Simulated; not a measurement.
# C₂H₆OSi: a spread of methods and bases

How do the results and run time of C₂H₆OSi respond when the settings are drawn wide?

Method: the settings change from run to run; program: unnamed code, Gaussian basis.

## Step 1: The molecule

An earlier PBE0-D4 in a triple-zeta def2 set relaxation fixed the geometry.

SMILES `O=CC[SiH3]`, 10 atoms, charge 0, spin multiplicity 1.

Atoms are counted from 1 here; the program's logs count them from 0.

Bond lengths: O1–C2 1.202 Å, C2–C3 1.497 Å, C2–H5 1.111 Å, C3–Si4 1.889 Å, C3–H6 1.097 Å, C3–H7 1.097 Å, Si4–H8 1.483 Å, Si4–H9 1.488 Å, Si4–H10 1.483 Å. Angles: O1–C2–C3 123.9°, O1–C2–H5 120.1°, C3–C2–H5 116.0°, C2–C3–Si4 112.7°, C2–C3–H6 108.4°, C2–C3–H7 108.4°, Si4–C3–H6 111.1°, Si4–C3–H7 111.1°, H6–C3–H7 104.7°, C3–Si4–H8 110.6°, C3–Si4–H9 107.7°, C3–Si4–H10 110.6°, H8–Si4–H9 108.7°, H8–Si4–H10 110.4°, H9–Si4–H10 108.7°.

## Step 2: wB97X/pcseg-2

in.yaml reads:

```yaml
crystal:
  periodic: [false, false, false]
  atoms:
    - {symbol: O, position_ang: [-1.496659, -0.090831, -1.387141]}
    - {symbol: C, position_ang: [-0.617362, 0.708668, -1.207707]}
    - {symbol: C, position_ang: [0.404899, 0.595346, -0.120463]}
    - {symbol: Si, position_ang: [0.168168, -0.944850, 0.946746]}
    - {symbol: H, position_ang: [-0.528734, 1.596611, -1.870047]}
    - {symbol: H, position_ang: [1.401726, 0.609206, -0.579209]}
    - {symbol: H, position_ang: [0.366302, 1.507786, 0.488035]}
    - {symbol: H, position_ang: [0.299921, -2.173314, 0.126780]}
    - {symbol: H, position_ang: [1.236012, -0.945984, 1.983329]}
    - {symbol: H, position_ang: [-1.151275, -0.913837, 1.622677]}
basis:
  gaussian: {orbitals: pcseg-2}
hamiltonian: {xc: {name: wB97X}}
output: {forces: true}
```

Run with:

```console
dft run in.yaml --threads 2 --pin off --events-out ev --progress --plain --max-ram 4352MiB
```

Output, shortened:

```text
Functional definition: wB97X
  name "wB97X"
  cite "Chai & Head-Gordon, J. Chem. Phys. 128, 084106 (2008) doi:10.1063/1.2834918"
  cite "Becke, J. Chem. Phys. 107, 8554 (1997) doi:10.1063/1.475007"
[...]
  # The coefficients of nought are those of the uniform gas.
[...]
      + exact_x_lr(omega)
[...]
      + integral(e_c_pw_opposite_spin*poly(b97_u_opposite, 1, cos1, cos2, cos3, cos4))
1044 factors; their error is unknown
279 factors; integrals over basis functions are off by at most 9.7e-6 eV
[...]
mean field -12096.88810010 eV, -444.5524381133 hartree, gradient 5.2e-5 eV, S^2 0.000000; 0 other end points of the search recorded, 0 dependent functions left out
[...]
reference -12096.88805587 eV, -444.5524364879 hartree; 20, 20 occupied and 188, 188 virtual orbitals, 1044 factors
Total energy: -12096.88805587 eV, -444.5524364879 hartree
Atom 0 at    -1.496659    -0.090831    -1.387141 Å, force    -0.025245    -0.005842    -0.019257 eV/Å
Atom 1 at    -0.617362     0.708668    -1.207707 Å, force    -0.022276     0.148225    -0.147304 eV/Å
Atom 2 at     0.404899     0.595346    -0.120463 Å, force     0.164320     0.029896     0.134422 eV/Å
Atom 3 at     0.168168    -0.944850     0.946746 Å, force     0.009776    -0.054210     0.053781 eV/Å
Atom 4 at    -0.528734     1.596611    -1.870047 Å, force    -0.030080    -0.103807     0.058700 eV/Å
Atom 5 at     1.401726     0.609206    -0.579209 Å, force    -0.094721    -0.011052     0.029653 eV/Å
Atom 6 at     0.366302     1.507786     0.488035 Å, force    -0.012655    -0.082209    -0.055210 eV/Å
Atom 7 at     0.299921    -2.173314     0.126780 Å, force    -0.007266     0.075234     0.044670 eV/Å
Atom 8 at     1.236012    -0.945984     1.983329 Å, force    -0.058865     0.001529    -0.057730 eV/Å
Atom 9 at    -1.151275    -0.913837     1.622677 Å, force     0.077011     0.002237    -0.041724 eV/Å
Dipole moment:     0.433069     0.403247     0.080538 e Å
```

It took 12 s on 2 threads of Arm Neoverse V1, shared host; peak memory 0.53 GiB.

Largest force 0.214 eV/Å, dipole 2.87 D.

## Step 3: revPBE/def2-TZVPD

This run has charge +1, multiplicity 2, density fitting with def2-universal-jkfit.

Edit in.yaml of step 2 so:

```diff
@@ -14,4 +14,6 @@
 basis:
-  gaussian: {orbitals: pcseg-2}
-hamiltonian: {xc: {name: wB97X}}
+  gaussian: {orbitals: def2-TZVPD, fitting: {mean_field: def2-universal-jkfit}}
+total_charge: 1
+magnetization: {spin_polarized: true, initial_magnetization: 1}
+hamiltonian: {xc: {name: revPBE}}
 output: {forces: true}
```

Same command.

Output, shortened:

```text
Functional definition: revPBE
  name "revPBE"
  cite "Zhang & Yang, Phys. Rev. Lett. 80, 890 (1998) doi:10.1103/PhysRevLett.80.890"
  cite "Perdew, Burke & Ernzerhof, Phys. Rev. Lett. 77, 3865 (1996) doi:10.1103/PhysRevLett.77.3865"
[...]
463 factors; integrals over basis functions are off by at most 8.8e-1 eV
[...]
mean field -12085.27897877 eV, -444.1258107736 hartree, gradient 2.1e-6 eV, S^2 0.753552; 7 other end points of the search recorded, 0 dependent functions left out
[...]
reference -12085.27903758 eV, -444.1258129348 hartree; 20, 19 occupied and 191, 192 virtual orbitals, 463 factors
Total energy: -12085.27903758 eV, -444.1258129348 hartree
Atom 0 at    -1.496659    -0.090831    -1.387141 Å, force    -0.405731     0.447351    -0.703551 eV/Å
Atom 1 at    -0.617362     0.708668    -1.207707 Å, force    -0.540204    -0.907061     0.290884 eV/Å
Atom 2 at     0.404899     0.595346    -0.120463 Å, force     0.819048     0.306950     0.605643 eV/Å
Atom 3 at     0.168168    -0.944850     0.946746 Å, force    -0.307082    -1.327938     0.729313 eV/Å
Atom 4 at    -0.528734     1.596611    -1.870047 Å, force     0.025075     0.365932    -0.327454 eV/Å
Atom 5 at     1.401726     0.609206    -0.579209 Å, force     0.246044     0.158952    -0.305214 eV/Å
Atom 6 at     0.366302     1.507786     0.488035 Å, force    -0.103662     0.453883    -0.056516 eV/Å
Atom 7 at     0.299921    -2.173314     0.126780 Å, force     0.033932    -0.007448    -0.165551 eV/Å
Atom 8 at     1.236012    -0.945984     1.983329 Å, force     0.450777     0.320995     0.057013 eV/Å
Atom 9 at    -1.151275    -0.913837     1.622677 Å, force    -0.218198     0.188385    -0.124568 eV/Å
Dipole moment:     0.242620     0.672475    -0.323911 e Å
```

It took 58 s on 2 threads of Arm Neoverse V1, shared host; peak memory 0.42 GiB.

Largest force 1.546 eV/Å, ⟨S²⟩ 0.754.

## Step 4: MP2/cc-pVDZ

This run has multiplicity 3, correlated electrons set to outside_noble_gas, high accuracy.

Edit in.yaml of step 3 so:

```diff
@@ -14,6 +14,6 @@
 basis:
-  gaussian: {orbitals: def2-TZVPD, fitting: {mean_field: def2-universal-jkfit}}
-total_charge: 1
-magnetization: {spin_polarized: true, initial_magnetization: 1}
-hamiltonian: {xc: {name: revPBE}}
-output: {forces: true}
+  gaussian: {orbitals: cc-pVDZ}
+magnetization: {spin_polarized: true, initial_magnetization: 2}
+hamiltonian: {xc: {name: HF}}
+correlation: {method: mp2, electrons: outside_noble_gas}
+accuracy: high
```

Same command.

Output, shortened:

```text
Functional definition: HF
  name "HF"
  cite "Fock, Z. Phys. 61, 126 (1930) doi:10.1007/BF01340294"
  parent pbe
[...]
2167 factors; integrals over basis functions are off by at most 3.8e-9 eV
[...]
mean field -12052.13648833 eV, -442.9078467147 hartree, gradient 3.1e-8 eV, S^2 2.016525; 3 other end points of the search recorded, 0 dependent functions left out
8 core orbitals not correlated: weight in the atoms' cores, before any rotation towards them, 1.000 or more for the frozen orbitals, at most 0.000 for the correlated occupied ones
reference -12052.13648833 eV, -442.9078467147 hartree; 13, 11 occupied and 69, 71 virtual orbitals, 2167 factors
second order -13.75240596 eV of doubles, -0.00000000 eV of singles
Total energy: -12065.88889429 eV, -443.4132383118 hartree
```

It took 3.6 s on 2 threads of Arm Neoverse V1, shared host.

⟨S²⟩ 2.017.

## Step 5: HSE06/6-31G

This run has charge -1, multiplicity 2.

Edit in.yaml of step 4 so:

```diff
@@ -14,6 +14,5 @@
 basis:
-  gaussian: {orbitals: cc-pVDZ}
-magnetization: {spin_polarized: true, initial_magnetization: 2}
-hamiltonian: {xc: {name: HF}}
-correlation: {method: mp2, electrons: outside_noble_gas}
-accuracy: high
+  gaussian: {orbitals: 6-31G}
+total_charge: -1
+magnetization: {spin_polarized: true, initial_magnetization: 1}
+hamiltonian: {xc: {name: HSE06}}
```

Launched as before.

Output, shortened:

```text
Functional definition: HSE06
  name "HSE06"
  cite "Heyd, Scuseria & Ernzerhof, J. Chem. Phys. 118, 8207 (2003) doi:10.1063/1.1564060"
  cite "Krukau, Vydrov, Izmaylov & Scuseria, J. Chem. Phys. 125, 224106 (2006) doi:10.1063/1.2404663"
  cite "Heyd & Scuseria, J. Chem. Phys. 120, 7274 (2004) doi:10.1063/1.1668634"
  cite "Ernzerhof & Perdew, J. Chem. Phys. 109, 3313 (1998) doi:10.1063/1.476928"
  cite "Perdew, Burke & Ernzerhof, Phys. Rev. Lett. 77, 3865 (1996) doi:10.1103/PhysRevLett.77.3865"
  parent pbe
[...]
  # The whole range is PBE's own exchange, as in plane waves. The composition of these papers is wPBEh.
[...]
662 factors; integrals over basis functions are off by at most 2.2e-4 eV
114 factors; integrals over basis functions are off by at most 3.6e-7 eV
[...]
mean field -12082.72903979 eV, -444.0321022443 hartree, gradient 9.4e-6 eV, S^2 0.753114; 4 other end points of the search recorded, 0 dependent functions left out
reference -12082.72907516 eV, -444.0321035442 hartree; 21, 20 occupied and 31, 32 virtual orbitals, 662 factors
Total energy: -12082.72907516 eV, -444.0321035442 hartree
```

Wall time 3.8 s (2 threads of Arm Neoverse V1, shared host).

⟨S²⟩ 0.753.

## Step 6: B3LYP/def2-SVPD

Options: the search for lower states set to light.

Edit in.yaml of step 5 so:

```diff
@@ -14,5 +14,4 @@
 basis:
-  gaussian: {orbitals: 6-31G}
-total_charge: -1
-magnetization: {spin_polarized: true, initial_magnetization: 1}
-hamiltonian: {xc: {name: HSE06}}
+  gaussian: {orbitals: def2-SVPD}
+hamiltonian: {xc: {name: B3LYP}}
+scf: {lower_state_search: light}
```

Launched as before.

Output, shortened:

```text
Functional definition: B3LYP
  name "B3LYP"
  cite "Stephens, Devlin, Chabalowski & Frisch, J. Phys. Chem. 98, 11623 (1994) doi:10.1021/j100096a001"
  cite "Becke, Phys. Rev. A 38, 3098 (1988) doi:10.1103/PhysRevA.38.3098"
  cite "Lee, Yang & Parr, Phys. Rev. B 37, 785 (1988) doi:10.1103/PhysRevB.37.785"
  cite "Vosko, Wilk & Nusair, Can. J. Phys. 58, 1200 (1980) doi:10.1139/p80-159"
[...]
1144 factors; their error is unknown
[...]
mean field -12091.39024649 eV, -444.3503957198 hartree, gradient 5.5e-5 eV, S^2 0.000000; 0 other end points of the search recorded, 0 dependent functions left out
reference -12091.39053151 eV, -444.3504061942 hartree; 20, 20 occupied and 115, 115 virtual orbitals, 1144 factors
Total energy: -12091.39053151 eV, -444.3504061942 hartree
```

Wall time 2.4 s (2 threads of Arm Neoverse V1, shared host).

## Step 7: BLYP/def2-TZVPP

This run has unrestricted orbitals, atoms shaken by 0.03 Å, a point charge of 1.00 e beside it, D4 dispersion, high accuracy.

in.yaml reads:

```yaml
crystal:
  periodic: [false, false, false]
  atoms:
    - {symbol: O, position_ang: [-1.494131, -0.089111, -1.390074]}
    - {symbol: C, position_ang: [-0.620641, 0.713127, -1.260330]}
    - {symbol: C, position_ang: [0.396060, 0.571124, -0.139140]}
    - {symbol: Si, position_ang: [0.174107, -0.957223, 0.978345]}
    - {symbol: H, position_ang: [-0.500847, 1.642523, -1.927376]}
    - {symbol: H, position_ang: [1.397526, 0.609824, -0.541576]}
    - {symbol: H, position_ang: [0.365743, 1.475087, 0.468556]}
    - {symbol: H, position_ang: [0.286567, -2.173517, 0.152995]}
    - {symbol: H, position_ang: [1.226022, -0.974857, 1.950554]}
    - {symbol: H, position_ang: [-1.129684, -0.913889, 1.645192]}
basis:
  gaussian: {orbitals: def2-TZVPP, point_charges: [{charge: 1.00, position_ang: [5.491, 0.567, 0.400]}]}
magnetization: {spin_polarized: true, initial_magnetization: 0}
hamiltonian: {xc: {name: BLYP}, dispersion: d4}
accuracy: high
output: {forces: true}
```

Launched as before.

Output, shortened:

```text
Functional definition: BLYP
  name "BLYP"
  cite "Becke, Phys. Rev. A 38, 3098 (1988) doi:10.1103/PhysRevA.38.3098"
  cite "Lee, Yang & Parr, Phys. Rev. B 37, 785 (1988) doi:10.1103/PhysRevB.37.785"
[...]
3869 factors; integrals over basis functions are off by at most 5.9e-9 eV
[...]
mean field -12096.27415531 eV, -444.5298760584 hartree, gradient 6.6e-8 eV, S^2 0.000000; 0 other end points of the search recorded, 0 dependent functions left out
[...]
reference -12096.27421693 eV, -444.5298783229 hartree; 20, 20 occupied and 199, 199 virtual orbitals, 3869 factors
Total energy: -12096.67716551 eV, -444.5446864101 hartree
Atom 0 at    -1.494131    -0.089111    -1.390074 Å, force    -1.340777    -0.816857    -0.629789 eV/Å
Atom 1 at    -0.620641     0.713127    -1.260330 Å, force     1.245721     1.183760     0.307769 eV/Å
Atom 2 at     0.396060     0.571124    -0.139140 Å, force    -0.062642     0.129594     0.348433 eV/Å
Atom 3 at     0.174107    -0.957223     0.978345 Å, force    -0.923542    -0.051229    -1.053299 eV/Å
Atom 4 at    -0.500847     1.642523    -1.927376 Å, force    -0.184990    -0.710295     0.349069 eV/Å
Atom 5 at     1.397526     0.609824    -0.541576 Å, force     0.704989    -0.067726    -0.510557 eV/Å
Atom 6 at     0.365743     1.475087     0.468556 Å, force    -0.194794     0.427490     0.265302 eV/Å
Atom 7 at     0.286567    -2.173517     0.152995 Å, force     0.062781    -0.191271    -0.074386 eV/Å
Atom 8 at     1.226022    -0.974857     1.950554 Å, force     0.909649     0.095872     0.774225 eV/Å
Atom 9 at    -1.129684    -0.913889     1.645192 Å, force    -0.221872     0.020324     0.205938 eV/Å
Dipole moment:     0.150302     0.319354     0.061638 e Å
```

It took 30 s on 2 threads of Arm Neoverse V1, shared host; peak memory 1.3 GiB.

Largest force 1.746 eV/Å, dipole 1.72 D, ⟨S²⟩ 0.000.

## Step 8: rPW86-PBE/aug-cc-pVDZ

Options: charge +1, multiplicity 2, atoms shaken by 0.03 Å, D3(BJ) with three-body dispersion, high accuracy.

in.yaml reads:

```yaml
crystal:
  periodic: [false, false, false]
  atoms:
    - {symbol: O, position_ang: [-1.502275, -0.099699, -1.423312]}
    - {symbol: C, position_ang: [-0.666263, 0.743922, -1.193327]}
    - {symbol: C, position_ang: [0.390260, 0.571410, -0.169818]}
    - {symbol: Si, position_ang: [0.155054, -0.877470, 0.986029]}
    - {symbol: H, position_ang: [-0.503225, 1.597132, -1.860559]}
    - {symbol: H, position_ang: [1.425825, 0.606638, -0.579582]}
    - {symbol: H, position_ang: [0.368954, 1.537148, 0.524868]}
    - {symbol: H, position_ang: [0.362543, -2.183517, 0.123505]}
    - {symbol: H, position_ang: [1.231565, -0.911760, 1.989946]}
    - {symbol: H, position_ang: [-1.165428, -0.911460, 1.618025]}
basis:
  gaussian: {orbitals: aug-cc-pVDZ}
total_charge: 1
magnetization: {spin_polarized: true, initial_magnetization: 1}
hamiltonian: {xc: {name: rPW86-PBE}, dispersion: d3bjatm}
accuracy: high
output: {forces: true}
```

Same command.

Output, shortened:

```text
Functional definition: rPW86-PBE
  name "rPW86-PBE"
  cite "Murray, Lee & Langreth, J. Chem. Theory Comput. 5, 2754 (2009) doi:10.1021/ct900365q"
  cite "Perdew, Burke & Ernzerhof, Phys. Rev. Lett. 77, 3865 (1996) doi:10.1103/PhysRevLett.77.3865"
  parent pbe
[...]
3013 factors; integrals over basis functions are off by at most 3.9e-9 eV
[...]
mean field -12103.09387593 eV, -444.7804961688 hartree, gradient 1.7e-8 eV, S^2 0.753394; 5 other end points of the search recorded, 0 dependent functions left out
[...]
reference -12103.09390694 eV, -444.7804973084 hartree; 20, 19 occupied and 130, 131 virtual orbitals, 3013 factors
Total energy: -12103.28799496 eV, -444.7876299114 hartree
Atom 0 at    -1.502275    -0.099699    -1.423312 Å, force    -0.856927     0.123548    -0.469407 eV/Å
Atom 1 at    -0.666263     0.743922    -1.193327 Å, force     1.013060    -1.438969     0.117843 eV/Å
Atom 2 at     0.390260     0.571410    -0.169818 Å, force     0.764021     2.593385     1.570514 eV/Å
Atom 3 at     0.155054    -0.877470     0.986029 Å, force     0.140397    -1.924957     0.639333 eV/Å
Atom 4 at    -0.503225     1.597132    -1.860559 Å, force    -0.403467     0.922008    -0.580770 eV/Å
Atom 5 at     1.425825     0.606638    -0.579582 Å, force    -0.376430     0.177609    -0.417294 eV/Å
Atom 6 at     0.368954     1.537148     0.524868 Å, force     0.108501    -1.267257    -1.140796 eV/Å
Atom 7 at     0.362543    -2.183517     0.123505 Å, force    -0.174066     0.520090    -0.028741 eV/Å
Atom 8 at     1.231565    -0.911760     1.989946 Å, force     0.312075     0.153847     0.228467 eV/Å
Atom 9 at    -1.165428    -0.911460     1.618025 Å, force    -0.527164     0.140696     0.080852 eV/Å
Dipole moment:     0.273888     0.556897    -0.239653 e Å
```

Run time: 81 s. Hardware: 2 threads of Arm Neoverse V1, shared host; peak memory 1 GiB.

Largest force 3.127 eV/Å, ⟨S²⟩ 0.753.

## Step 9: SPW92/ANO-RCC-VTZP

This run has atoms shaken by 0.08 Å, a grid of angular degree 47, high accuracy.

in.yaml reads:

```yaml
crystal:
  periodic: [false, false, false]
  atoms:
    - {symbol: O, position_ang: [-1.542692, -0.047525, -1.403970]}
    - {symbol: C, position_ang: [-0.695815, 0.565678, -1.266538]}
    - {symbol: C, position_ang: [0.475805, 0.695148, -0.019465]}
    - {symbol: Si, position_ang: [0.229546, -0.897032, 1.119880]}
    - {symbol: H, position_ang: [-0.493154, 1.595835, -2.009950]}
    - {symbol: H, position_ang: [1.420425, 0.509369, -0.695043]}
    - {symbol: H, position_ang: [0.280490, 1.412651, 0.395345]}
    - {symbol: H, position_ang: [0.356925, -2.337158, 0.090275]}
    - {symbol: H, position_ang: [1.197339, -0.936682, 2.082417]}
    - {symbol: H, position_ang: [-1.146055, -0.976022, 1.644878]}
basis:
  gaussian: {orbitals: ANO-RCC-VTZP, final_grid: {core_spheres: 20, valence_spheres: 16, degree: 47}}
hamiltonian: {xc: {name: SPW92}}
accuracy: high
```

Same command.

Output:

```text
Functional definition: SPW92
  name "SPW92"
  cite "Dirac, Proc. Camb. Phil. Soc. 26, 376 (1930) doi:10.1017/S0305004100016108"
  cite "Slater, Phys. Rev. 81, 385 (1951) doi:10.1103/PhysRev.81.385"
  cite "Perdew & Wang, Phys. Rev. B 45, 13244 (1992) doi:10.1103/PhysRevB.45.13244"
  exchange = slater_x
  correlation = pw_c
3993 factors; integrals over basis functions are off by at most 3.2e-9 eV
mean field evaluation 1: about -12032.7737 eV, gradient 7.7e1 eV
mean field evaluation 2: about -12005.1683 eV, gradient 1.2e2 eV
mean field evaluation 4: about -12044.6842 eV, gradient 1.9e1 eV
mean field evaluation 8: about -12045.3269 eV, gradient 3.7e-1 eV
mean field evaluation 16: about -12045.3273 eV, gradient 3.3e-5 eV
mean field -12045.32727807 eV, -442.6576128530 hartree, gradient 4.7e-8 eV, S^2 0.000000; 0 other end points of the search recorded, 0 dependent functions left out
reference -12045.32728650 eV, -442.6576131629 hartree; 20, 20 occupied and 188, 188 virtual orbitals, 3993 factors
Total energy: -12045.32728650 eV, -442.6576131629 hartree
Relativity: scalar
```

It took 99 s on 2 threads of Arm Neoverse V1, shared host; peak memory 1.3 GiB.

## Step 10: The runs in one table

```
                level  charge  multiplicity              geometry  functions  energy (eV)   time
        wB97X/pcseg-2       0             1               relaxed        208   -12096.888   12 s
    revPBE/def2-TZVPD       1             2               relaxed        211   -12085.279   58 s
          MP2/cc-pVDZ       0             3               relaxed         90   -12065.889  3.6 s
          HSE06/6-31G      -1             2               relaxed         52   -12082.729  3.8 s
      B3LYP/def2-SVPD       0             1               relaxed        135   -12091.391  2.4 s
      BLYP/def2-TZVPP       0             1  shaken, point charge        219   -12096.677   30 s
rPW86-PBE/aug-cc-pVDZ       1             2                shaken        150   -12103.288   81 s
   SPW92/ANO-RCC-VTZP       0             1                shaken        208   -12045.327   99 s
```

## Step 11: Summary of results

```
                                         quantity                     value
                                             runs                         8
                                         quickest    B3LYP/def2-SVPD, 2.4 s
                                          slowest  SPW92/ANO-RCC-VTZP, 99 s
spread of total energies, same state and geometry                    5.5 eV
```

SPW92/ANO-RCC-VTZP took 41 times as long as B3LYP/def2-SVPD. The jobs differ in tasks and options as well as level. At the PBE0-D4/def2-TZVP geometry and in the same state, runs without warnings or point charges leave forces up to 0.21 eV/Å (wB97X/pcseg-2).
